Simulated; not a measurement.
# SiC (Moissanite): a point defect seen from the nuclei (Sr on a C site), part 2 of 3

How do the nuclei near a point defect see it? The defect is Sr on a C site in SiC (Moissanite) (cell charge -1), first unrelaxed. The cell is a supercell built from an entry of the Crystallography Open Database (COD). Planned: a single point, then a relaxation, then a check of xc.

DFT, PBE, plane-wave PAW, default files, scalar-relativistic, as far as a step names no other. Earlier steps stand in the parts before.

## Step 3: Ions relaxed

Edit input.yaml of step 2 so:

```diff
@@ -53,5 +53,4 @@
   efg: { quadrupole_moments_barn: { Sr: 0.305 }, contact_densities: true }
-  write_density: true
-  write_potential: true
-  elf: true
-  volumetric_format: npy
+relax:
+  f_tol: 0.03
+  max_steps: 40
```

Started as:

```
$ dft run input.yaml --threads 1 --pin off --max-ram 3072MiB --backend cpu --events-out ev --progress --plain --runs-dir out
```

The log of the run:

```text
[... 1 line left out ...]
Warning: RAYON_NUM_THREADS=1 ignored (pool sized by the plan → 1); use --threads N
Sr: output.efg is read without spin–orbit coupling, which moves field gradients at and beside such atoms by some per cent and up to a factor of two; PAW files take it under magnetization.noncollinear and magnetization.spin_orbit
Engine: dft, x86_64-unknown-linux-gnu
Pseudopotentials: kind: paw
Pseudopotential: Si, paw, valence charge 4, recommended cutoff 420 eV (normal), Si.paw
Pseudopotential: Sr, paw, valence charge 10, recommended cutoff 420 eV (normal), Sr.paw
Pseudopotential: C, paw, valence charge 4, recommended cutoff 420 eV (normal), C.paw
Functional definition: PBE
  parameter kappa = 0.804
  parameter beta = 0.06672455060314922
  exchange = pbe_x(kappa = kappa, mu = beta*pi^2/3)
  correlation = pbe_c(beta = beta)
Crystal: 32 atoms, lattice volume = 330.912 Å³
Basis set: ecut = 420 eV, 6459 PW (Γ), exchange–correlation on 90×90×144 points (8 copies of the dense FFT grid, shifted against one another)
Bands: 100, of which v1, the nominal top of the filled ones, is band 68 counted from 1 (67 counted from 0)
Symmetry: 6 space group operations
Space group: P3m1 (ITA 156), of the structure as read, at distance tolerance 6.9e-5 Å
Magnetic group: BNS 156.49 (UNI 1279), of the structure as read, at distance tolerance 6.9e-5 Å
k-points: 8 of 32 (time reversal used)
Non-local potential: Si, projectors of the file, l = 0: 2, l = 1: 2, l = 2: 2
Non-local potential: Sr, projectors of the file, l = 0: 3, l = 1: 2, l = 2: 2
Non-local potential: C, projectors of the file, l = 0: 2, l = 1: 2, l = 2: 1
PAW form: soft (Blöchl's): semilocal exchange-correlation on the pseudo side does not see the compensation charge
PAW one-centre angular grid: Si, 110 points (default); XC on 64 Gauss nodes
PAW one-centre angular grid: Sr, 110 points (default); XC on 64 Gauss nodes
PAW one-centre angular grid: C, 110 points (default); XC on 64 Gauss nodes
Initial density: superposition of atomic densities (chi_scale 0.1, normalization cell, long waves kept (reshape's long-wave potential 0.73 eV rms))
Starting moments: Σ|m| = 1 μB on 1 of 32 sites
Initial wavefunctions: pseudopotential atomic-orbital guess
Functional: x = pbe(κ = 0.804, μ = 0.2195149727645171), c = pbe(β = 0.06672455060314922)
SCF iter   1: F=—  HF=-17484.915854 eV  |F-HF|=—  |Δ(HF+E_count)|=         —  Δρ=7.62e-2 (↑6.95e-2 ↓7.62e-2)  dr2=2.48e2  dr2_m=2.11e-1  M=0.214 μB ∫|m|=0.273 μB  β_m=0.30  ethr=3.10e-3  ⟨swp⟩=8.3  Hψ=9210  notcnv=0  defer=150
preconditioner: auto → Kerker (q_TF=auto, 2.350 Å⁻¹)  [metal: Δε(μ)=0.014 eV  Ē_g=11.763 eV  σ=0.010 eV  W_gap=0.31  n_scr=66 (ndim 8)  ℏωp=23.0 eV  f_vac=0.000  D(μ)=14.27/eV (n_scr^D=134)]
spin=Collinear: Kerker preconditioning applied to the charge; magnetization (m = ρ↑ − ρ↓) channel mixes plain (no charge-response kernel on spin).
SCF iter   2: F=—  HF=-17462.837676 eV  |F-HF|=—  |Δ(HF+E_count)|=    2.21e1  Δρ=4.81e-2 (↑4.74e-2 ↓4.81e-2)  dr2=8.98e1  dr2_m=7.36e-2  M=0.694 μB ∫|m|=0.713 μB  β_m=0.30  ethr=3.10e-3  ⟨swp⟩=3.0  Hψ=3127  notcnv=0  defer=410
SCF iter   3: F=—  HF=-17447.557779 eV  |F-HF|=—  |Δ(HF+E_count)|=    1.53e1  Δρ=1.80e-2 (↑1.80e-2 ↓1.73e-2)  dr2=1.86e1  dr2_m=5.10e-2  M=0.516 μB ∫|m|=0.535 μB  β_m=0.30  ethr=3.10e-3  ⟨swp⟩=3.8  Hψ=3225  notcnv=0  defer=415
SCF iter   4: F=—  HF=-17445.936239 eV  |F-HF|=—  |Δ(HF+E_count)|=    1.62e0  Δρ=1.41e-2 (↑1.41e-2 ↓1.28e-2)  dr2=9.83e0  dr2_m=2.81e-2  M=0.467 μB ∫|m|=0.489 μB  β_m=0.30  ethr=3.10e-3  ⟨swp⟩=4.1  Hψ=2772  notcnv=0  defer=399
SCF iter   5: F=—  HF=-17444.568330 eV  |F-HF|=—  |Δ(HF+E_count)|=    1.37e0  Δρ=6.72e-3 (↑6.56e-3 ↓6.72e-3)  dr2=1.34e0  dr2_m=3.22e-2  M=1.379 μB ∫|m|=1.379 μB  β_m=1.00  ethr=3.10e-3  ⟨swp⟩=3.2  Hψ=3237  notcnv=0  defer=404
SCF iter   6: F=—  HF=-17444.537126 eV  |F-HF|=—  |Δ(HF+E_count)|=   3.12e-2  Δρ=5.52e-3 (↑5.52e-3 ↓4.66e-3)  dr2=8.95e-1  dr2_m=2.54e-2  M=2.018 μB ∫|m|=2.019 μB  β_m=1.00  ethr=9.91e-4  ⟨swp⟩=1.8  Hψ=1672  notcnv=0  defer=403
SCF iter   7: F=—  HF=-17444.453665 eV  |F-HF|=—  |Δ(HF+E_count)|=   8.35e-2  Δρ=3.69e-3 (↑2.36e-3 ↓3.69e-3)  dr2=2.83e-1  dr2_m=1.55e-2  M=2.406 μB ∫|m|=2.409 μB  β_m=1.00  ethr=6.63e-4  ⟨swp⟩=3.8  Hψ=2346  notcnv=0  defer=403
SCF iter   8: F=—  HF=-17444.481614 eV  |F-HF|=—  |Δ(HF+E_count)|=   2.79e-2  Δρ=3.00e-3 (↑2.98e-3 ↓3.00e-3)  dr2=1.04e-1  dr2_m=2.19e-2  M=3.089 μB ∫|m|=3.092 μB  β_m=1.00  ethr=2.10e-4  ⟨swp⟩=2.2  Hψ=1633  notcnv=0  defer=408
SCF iter   9: F=—  HF=-17444.514591 eV  |F-HF|=—  |Δ(HF+E_count)|=   3.30e-2  Δρ=1.91e-3 (↑1.85e-3 ↓1.91e-3)  dr2=2.15e-2  dr2_m=8.63e-3  M=3.489 μB ∫|m|=3.496 μB  β_m=1.00  ethr=7.74e-5  ⟨swp⟩=3.7  Hψ=2592  notcnv=0  defer=409
SCF iter  10: F=—  HF=-17444.526725 eV  |F-HF|=—  |Δ(HF+E_count)|=   1.21e-2  Δρ=6.03e-4 (↑5.94e-4 ↓6.03e-4)  dr2=4.30e-3  dr2_m=3.37e-4  M=3.500 μB ∫|m|=3.514 μB  β_m=1.00  ethr=1.59e-5  ⟨swp⟩=3.9  Hψ=2958  notcnv=0  defer=400
SCF iter  11: F=—  HF=-17444.526503 eV  |F-HF|=—  |Δ(HF+E_count)|=   2.22e-4  Δρ=3.16e-4 (↑2.93e-4 ↓3.16e-4)  dr2=1.78e-3  dr2_m=2.11e-5  M=3.500 μB ∫|m|=3.515 μB  β_m=0.30  ethr=3.18e-6  ⟨swp⟩=2.7  Hψ=2762  notcnv=0  defer=399
Mixer restart at iter 11: flushing history
spin-set hold released at iteration 11 (site moments contracting): the magnetisation degrees of freedom join the quasi-Newton model from the next iteration; the mixer history was flushed
SCF iter  12: F=—  HF=-17444.525890 eV  |F-HF|=—  |Δ(HF+E_count)|=   6.13e-4  Δρ=2.29e-4 (↑2.14e-4 ↓2.29e-4)  dr2=1.02e-3  dr2_m=1.13e-5  M=3.500 μB ∫|m|=3.515 μB  β_m=0.65  ethr=1.32e-6  ⟨swp⟩=1.1  Hψ=1203  notcnv=0  defer=399
SCF iter  13: F=—  HF=-17444.525349 eV  |F-HF|=—  |Δ(HF+E_count)|=   5.41e-4  Δρ=5.58e-5 (↑4.86e-5 ↓5.58e-5)  dr2=8.18e-5  dr2_m=1.29e-6  M=3.500 μB ∫|m|=3.516 μB  β_m=0.82  ethr=7.57e-7  ⟨swp⟩=2.0  Hψ=2310  notcnv=0  defer=399
SCF iter  14: F=-17444.525342 eV  HF=-17444.525351 eV  |F-HF|=8.61e-6  |Δ(HF+E_count)|=   1.32e-6  Δρ=2.32e-5 (↑2.16e-5 ↓2.32e-5)  dr2=1.71e-5  dr2_m=1.07e-7  M=3.500 μB ∫|m|=3.516 μB  ethr=1.67e-8  ⟨swp⟩=2.4  Hψ=5093  notcnv=0
SCF 1 converged in 14 iterations: F = -17444.525342 eV  dr2 = 1.71e-5
relax step   1: F+E_penalty+E_count = -17444.52534215 eV  Δ(F+E_penalty+E_count) = +0.000e0 eV  max|allowed force component| = 1.415e1 eV/Å  Δτ_max = 0.0000 Å  (14 SCF iters, dr2 threshold 2.25e-5 eV, accepted)
[... from here on, the SCF cycles and remarks between the steps are left out, and one step in 2 is shown ...]
relax step   2: F+E_penalty+E_count = -17453.02585372 eV  Δ(F+E_penalty+E_count) = -8.501e0 eV  max|allowed force component| = 7.443e0 eV/Å  Δτ_max = 0.1949 Å  (9 SCF iters, dr2 threshold 1.00e-4 eV, accepted)
relax step   4: F+E_penalty+E_count = -17460.28684017 eV  Δ(F+E_penalty+E_count) = -1.986e0 eV  max|allowed force component| = 1.628e0 eV/Å  Δτ_max = 0.1954 Å  (14 SCF iters, dr2 threshold 1.00e-4 eV, accepted)
relax step   6: F+E_penalty+E_count = -17461.46803142 eV  Δ(F+E_penalty+E_count) = -6.030e-1 eV  max|allowed force component| = 1.406e0 eV/Å  Δτ_max = 0.1952 Å  (8 SCF iters, dr2 threshold 1.00e-4 eV, accepted)
relax step   8: F+E_penalty+E_count = -17462.00840708 eV  Δ(F+E_penalty+E_count) = -4.735e-2 eV  max|allowed force component| = 8.559e-1 eV/Å  Δτ_max = 0.0828 Å  (7 SCF iters, dr2 threshold 1.00e-4 eV, accepted)
relax step  10: F+E_penalty+E_count = -17462.05520614 eV  Δ(F+E_penalty+E_count) = -7.967e-3 eV  max|allowed force component| = 2.700e-2 eV/Å  Δτ_max = 0.0128 Å  (10 SCF iters, dr2 threshold 5.72e-6 eV, accepted)
relax step  11: F+E_penalty+E_count = -17462.05520615 eV  Δ(F+E_penalty+E_count) = -1.043e-8 eV  max|allowed force component| = 2.701e-2 eV/Å  Δτ_max = 0.0000 Å  (6 SCF iters, accepted)
NSCF: frozen V_eff on 8 k-points
[... 1 line left out ...]
SCF converged after 6 iterations
Magnetization: 0.0003 μB (67.5001 up, 67.4999 down)
Absolute magnetization: 0.0003 μB (∫|ρ↑−ρ↓|, with the PAW one-centre terms)
Spin contamination: 0.0000 ħ² per cell (⟨S²⟩ above its minimum at these occupations)
Per-site moments (μB) at R_I (Å): [(3.7323298447305863e-6, 0.7709080095378537), (5.970388576495128e-7, 0.7652924003175876), (1.485091484814078e-6, 0.7700552909540602), (-8.719001549002974e-8, 0.7550139393863041), (1.4850914848105163e-6, 0.7700552909540602), (-8.719001550210152e-8, 0.7550139393863041), (1.485091484808823e-6, 0.7700552909540602), (-8.719001548529852e-8, 0.7550139393863041), (5.610262697320769e-6, 0.762633704432162), (2.021247091322401e-6, 0.7548748994575684), (5.6102626973471395e-6, 0.762633704432162), (2.021247091384262e-6, 0.7548748994575686), (5.610262697308375e-6, 0.7626337044321622), (2.0212470913450385e-6, 0.7548748994575684), (5.08976360488201e-7, 0.7638827665225951), (1.232634234923441e-6, 0.7538215122843142), (1.3994145967929169e-5, 0.9829524793211188), (-1.1731508566946266e-6, 0.7848444523849378), (7.91982447308608e-6, 0.7638827665225951), (5.04543604166543e-7, 0.7548748994575684), (7.91982447310259e-6, 0.7638827665225953), (5.045436041543645e-7, 0.7548748994575686), (7.919824473071246e-6, 0.7638827665225953), (5.045436041695296e-7, 0.7548748994575684), (5.065077934067361e-6, 0.762633704432162), (1.615538877456084e-7, 0.7709080095378537), (5.065077934146016e-6, 0.762633704432162), (1.6155388782328323e-7, 0.7709080095378538), (5.0650779340731995e-6, 0.7626337044321622), (1.6155388775199472e-7, 0.7709080095378537), (5.298359802535304e-7, 0.774853258712653), (1.089751937237721e-6, 0.7538215122843142)]
Free energy (F): -17462.055206 eV
Harris-Foulkes:  -17462.055206 eV  (|F-HF|=8.37e-11)
Internal energy: -17462.051664 eV  (E = F + TS)
E sigma→0 (E₀):  -17462.053435 eV
Entropy (-TS):   -0.003542 eV (-0.111 meV/atom)
Fermi energy:    13.084341 eV
--- Per-component energies (eV) ---
[... 15 lines left out ...]
--- Forces (eV/Å), atoms counted from 1 ---
  atom   1  Si     0.00000000     0.00000000     0.01880115
  atom   2  Si     0.00000000    -0.00000000    -0.02700550
  atom   3  Si    -0.00469615    -0.00271132     0.00536616
  atom   4  Si     0.00493707     0.00285042     0.00067927
  atom   5  Si     0.00000000     0.00542265     0.00536616
  atom   6  Si     0.00000000    -0.00570083     0.00067927
[... 26 lines left out ...]
  max |Σ_I F_I| component: 3.19e-6 eV/Å
--- Stress (GPa, compression-positive) ---
       12.144670       0.000000       0.000000
        0.000000      12.144670       0.000000
        0.000000       0.000000      22.772707
  P = ⅓ Tr σ = 15.6873 GPa (156.873 kbar)
--- PAW observables at the nuclei: V_zz in 10²¹ V/m², potentials from the cell's mean, atoms counted from 1 ---
  atom   1  Si V_zz =    +2.502803   η = 0.0000   by run symmetry: allowed
            electrostatic potential = -1362.951879 V   contact ρ = 12808.772145 e/Å³   contact ρ_s (e/Å³): all electrons +0.000284, valence +0.000282
  atom   2  Si V_zz =    +5.635336   η = 0.0000   by run symmetry: allowed
            electrostatic potential = -1362.778609 V   contact ρ = 12808.462301 e/Å³   contact ρ_s (e/Å³): all electrons +0.000015, valence +0.000015
  atom   3  Si V_zz =    -0.346887   η = 0.8407   by run symmetry: allowed
            electrostatic potential = -1363.081428 V   contact ρ = 12807.231051 e/Å³   contact ρ_s (e/Å³): all electrons +0.000078, valence +0.000078
  atom   4  Si V_zz =    -0.638227   η = 0.2939   by run symmetry: allowed
            electrostatic potential = -1363.249457 V   contact ρ = 12806.815652 e/Å³   contact ρ_s (e/Å³): all electrons -0.000003, valence -0.000003
  atom   5  Si V_zz =    -0.346887   η = 0.8407   by run symmetry: allowed
            electrostatic potential = -1363.081428 V   contact ρ = 12807.231051 e/Å³   contact ρ_s (e/Å³): all electrons +0.000078, valence +0.000078
  atom   6  Si V_zz =    -0.638227   η = 0.2939   by run symmetry: allowed
            electrostatic potential = -1363.249457 V   contact ρ = 12806.815651 e/Å³   contact ρ_s (e/Å³): all electrons -0.000003, valence -0.000003
  atom   7  Si V_zz =    -0.346887   η = 0.8407   by run symmetry: allowed
            electrostatic potential = -1363.081428 V   contact ρ = 12807.231051 e/Å³   contact ρ_s (e/Å³): all electrons +0.000078, valence +0.000078
  atom   8  Si V_zz =    -0.638227   η = 0.2939   by run symmetry: allowed
            electrostatic potential = -1363.249457 V   contact ρ = 12806.815652 e/Å³   contact ρ_s (e/Å³): all electrons -0.000003, valence -0.000003
  atom   9  Si V_zz =    -3.658288   η = 0.7361   by run symmetry: allowed
            electrostatic potential = -1363.811898 V   contact ρ = 12809.372269 e/Å³   contact ρ_s (e/Å³): all electrons +0.000331, valence +0.000329
  atom  10  Si V_zz =    -3.258549   η = 0.7835   by run symmetry: allowed
            electrostatic potential = -1362.983991 V   contact ρ = 12807.719200 e/Å³   contact ρ_s (e/Å³): all electrons +0.000084, valence +0.000084
  atom  11  Si V_zz =    -3.658288   η = 0.7361   by run symmetry: allowed
            electrostatic potential = -1363.811898 V   contact ρ = 12809.372271 e/Å³   contact ρ_s (e/Å³): all electrons +0.000331, valence +0.000329
  atom  12  Si V_zz =    -3.258549   η = 0.7835   by run symmetry: allowed
            electrostatic potential = -1362.983991 V   contact ρ = 12807.719201 e/Å³   contact ρ_s (e/Å³): all electrons +0.000084, valence +0.000084
  atom  13  Si V_zz =    -3.658288   η = 0.7361   by run symmetry: allowed
            electrostatic potential = -1363.811898 V   contact ρ = 12809.372269 e/Å³   contact ρ_s (e/Å³): all electrons +0.000331, valence +0.000329
  atom  14  Si V_zz =    -3.258549   η = 0.7835   by run symmetry: allowed
            electrostatic potential = -1362.983991 V   contact ρ = 12807.719200 e/Å³   contact ρ_s (e/Å³): all electrons +0.000084, valence +0.000084
  atom  15  Si V_zz =    +0.401212   η = 0.0000   by run symmetry: allowed
            electrostatic potential = -1363.149775 V   contact ρ = 12807.204103 e/Å³   contact ρ_s (e/Å³): all electrons +0.000014, valence +0.000014
  atom  16  Si V_zz =    -1.596988   η = 0.0000   by run symmetry: allowed
            electrostatic potential = -1363.318886 V   contact ρ = 12807.217468 e/Å³   contact ρ_s (e/Å³): all electrons +0.000040, valence +0.000040
  atom  17  Sr V_zz =    -5.572480   η = 0.0000   by run symmetry: allowed   C_q = -41.0963 MHz
            electrostatic potential = -5513.858027 V   contact ρ = 401077.424020 e/Å³   contact ρ_s (e/Å³): all electrons +0.000324, valence +0.000320
  atom  18  C  V_zz =    +0.248040   η = 0.0000   by run symmetry: allowed
            electrostatic potential = -418.839957 V   contact ρ = 867.497412 e/Å³   contact ρ_s (e/Å³): all electrons +0.000000, valence -0.000002
  atom  19  C  V_zz =    -0.907556   η = 0.5103   by run symmetry: allowed
            electrostatic potential = -419.332288 V   contact ρ = 867.713156 e/Å³   contact ρ_s (e/Å³): all electrons +0.000126, valence +0.000129
  atom  20  C  V_zz =    -0.606244   η = 0.7052   by run symmetry: allowed
            electrostatic potential = -419.813890 V   contact ρ = 867.274580 e/Å³   contact ρ_s (e/Å³): all electrons +0.000020, valence +0.000019
  atom  21  C  V_zz =    -0.907556   η = 0.5103   by run symmetry: allowed
            electrostatic potential = -419.332288 V   contact ρ = 867.713156 e/Å³   contact ρ_s (e/Å³): all electrons +0.000126, valence +0.000129
  atom  22  C  V_zz =    -0.606244   η = 0.7052   by run symmetry: allowed
            electrostatic potential = -419.813890 V   contact ρ = 867.274580 e/Å³   contact ρ_s (e/Å³): all electrons +0.000020, valence +0.000019
  atom  23  C  V_zz =    -0.907556   η = 0.5103   by run symmetry: allowed
            electrostatic potential = -419.332288 V   contact ρ = 867.713156 e/Å³   contact ρ_s (e/Å³): all electrons +0.000126, valence +0.000129
  atom  24  C  V_zz =    -0.606244   η = 0.7052   by run symmetry: allowed
            electrostatic potential = -419.813890 V   contact ρ = 867.274580 e/Å³   contact ρ_s (e/Å³): all electrons +0.000020, valence +0.000019
  atom  25  C  V_zz =    -0.717931   η = 0.7943   by run symmetry: allowed
            electrostatic potential = -419.679357 V   contact ρ = 867.452600 e/Å³   contact ρ_s (e/Å³): all electrons +0.000053, valence +0.000056
  atom  26  C  V_zz =    +0.921421   η = 0.5557   by run symmetry: allowed
            electrostatic potential = -419.561958 V   contact ρ = 867.230272 e/Å³   contact ρ_s (e/Å³): all electrons +0.000013, valence +0.000012
  atom  27  C  V_zz =    -0.717931   η = 0.7943   by run symmetry: allowed
            electrostatic potential = -419.679357 V   contact ρ = 867.452600 e/Å³   contact ρ_s (e/Å³): all electrons +0.000053, valence +0.000056
  atom  28  C  V_zz =    +0.921421   η = 0.5557   by run symmetry: allowed
            electrostatic potential = -419.561958 V   contact ρ = 867.230272 e/Å³   contact ρ_s (e/Å³): all electrons +0.000013, valence +0.000012
  atom  29  C  V_zz =    -0.717931   η = 0.7943   by run symmetry: allowed
            electrostatic potential = -419.679357 V   contact ρ = 867.452600 e/Å³   contact ρ_s (e/Å³): all electrons +0.000053, valence +0.000056
  atom  30  C  V_zz =    +0.921421   η = 0.5557   by run symmetry: allowed
            electrostatic potential = -419.561958 V   contact ρ = 867.230272 e/Å³   contact ρ_s (e/Å³): all electrons +0.000013, valence +0.000012
  atom  31  C  V_zz =    +0.173996   η = 0.0000   by run symmetry: allowed
            electrostatic potential = -419.468348 V   contact ρ = 867.287735 e/Å³   contact ρ_s (e/Å³): all electrons +0.000003, valence +0.000003
  atom  32  C  V_zz =    -0.126303   η = 0.0000   by run symmetry: allowed
            electrostatic potential = -419.889287 V   contact ρ = 867.092291 e/Å³   contact ρ_s (e/Å³): all electrons +0.000034, valence +0.000033
--- Band table (eV; the first three rows and the last of 16) ---
[... 4 lines left out ...]
--- Relaxed structure (11 steps of the walk, 11 accepted, 0 SCFs on fresh bases) ---
  F+E_penalty+E_count = -17462.05520615 eV   max|allowed force component| = 2.701e-2 eV/Å
  atoms:
[... 32 lines left out ...]
--- Löwdin populations: 32 sites ---
  site symbol       q [e]    m [muB]
[... 32 lines left out ...]
  spilling = 0.017589 (of n_electrons = 135.000000)
```

Wall time 4.9 min (1 thread of Intel Xeon 6975P-C (Granite Rapids), shared host); peak memory 1.1 GiB.

The steps of the relaxation:

```
step  energy change (eV)  largest force component (eV/Å)
   1              0.0000                          14.153
   2             -8.5005                           7.443
   3            -13.7756                           4.325
   4            -15.7615                           1.628
   5            -16.3397                           1.825
   6            -16.9427                           1.406
   7            -17.4357                           1.223
   8            -17.4831                           0.856
   9            -17.5219                           0.254
  10            -17.5299                           0.027
  11            -17.5299                           0.027
```

Atom 1 (Si) moved farthest, 1.106 Å; the mean move was 0.181 Å.

State: no gap over 0.1 eV on the mesh, largest force 0.032 eV/Å, pressure 15.7 GPa.

Against step 2 (V_zz in 10²¹ V/m²; 11 of 16 rows, with the four largest changes of size):

```
site       atoms  V_zz, PBE  V_zz, PBE relaxed  η, PBE  η, PBE relaxed
  Sr          17       1.25              -5.57    0.00            0.00
 Si9   9, 11, 13       3.21              -3.66    0.92            0.74
 Si1           1       3.37               2.50    0.00            0.00
 C19  19, 21, 23       1.19              -0.91    0.41            0.51
 C25  25, 27, 29       0.53              -0.72    0.09            0.79
 C26  26, 28, 30       0.63               0.92    0.13            0.56
 Si2           2       1.81               5.64    0.00            0.00
Si15          15       1.59               0.40    0.00            0.00
 Si3     3, 5, 7       1.42              -0.35    0.18            0.84
 Si4     4, 6, 8       1.87              -0.64    0.15            0.29
Si10  10, 12, 14       1.54              -3.26    0.04            0.78
```

The printed gradients, by site: 11 of 16, those nearest the defect, the farthest of each element and the two largest gradients.

```
site       atoms  distance from the defect (Å)  V_zz (10²¹ V/m²)     η     C_Q (MHz)
  Sr          17                          0.00             -5.57  0.00  -41.1 (⁸⁷Sr)
 Si1           1                          2.38              2.50  0.00             –
 Si9   9, 11, 13                          2.67             -3.66  0.74             –
 C26  26, 28, 30                          2.68              0.92  0.56             –
 C19  19, 21, 23                          3.14             -0.91  0.51             –
 Si3     3, 5, 7                          3.32             -0.35  0.84             –
Si15          15                          3.78              0.40  0.00             –
 Si2           2                          3.84              5.64  0.00             –
 C25  25, 27, 29                          3.85             -0.72  0.79             –
Si16          16                          5.12             -1.60  0.00             –
 C20  20, 22, 24                          5.35             -0.61  0.71             –
```

Direction of the V_zz axis (Cartesian unit vector):

```
site  atom     x      y      z
 Si1     1  0.00   0.00   1.00
 Si2     2  0.00   0.00   1.00
 Si3     3  0.83   0.48  -0.29
 Si4     4  0.28   0.16   0.94
 Si9     9  0.60  -0.34   0.73
Si10    10  0.50   0.87   0.00
Si15    15  0.00   0.00   1.00
Si16    16  0.00   0.00   1.00
  Sr    17  0.00   0.00   1.00
 C18    18  0.00   0.00   1.00
```

The sizes of the gradients above 0.15 moved by 58 % in the median, over a factor of two at the site that moves most (small gradients counted from 0.15; Sr, 1.25 to -5.57), with a change of sign at Sr, Si9, C19 and others.

(Part 2 of 3 ends here.)
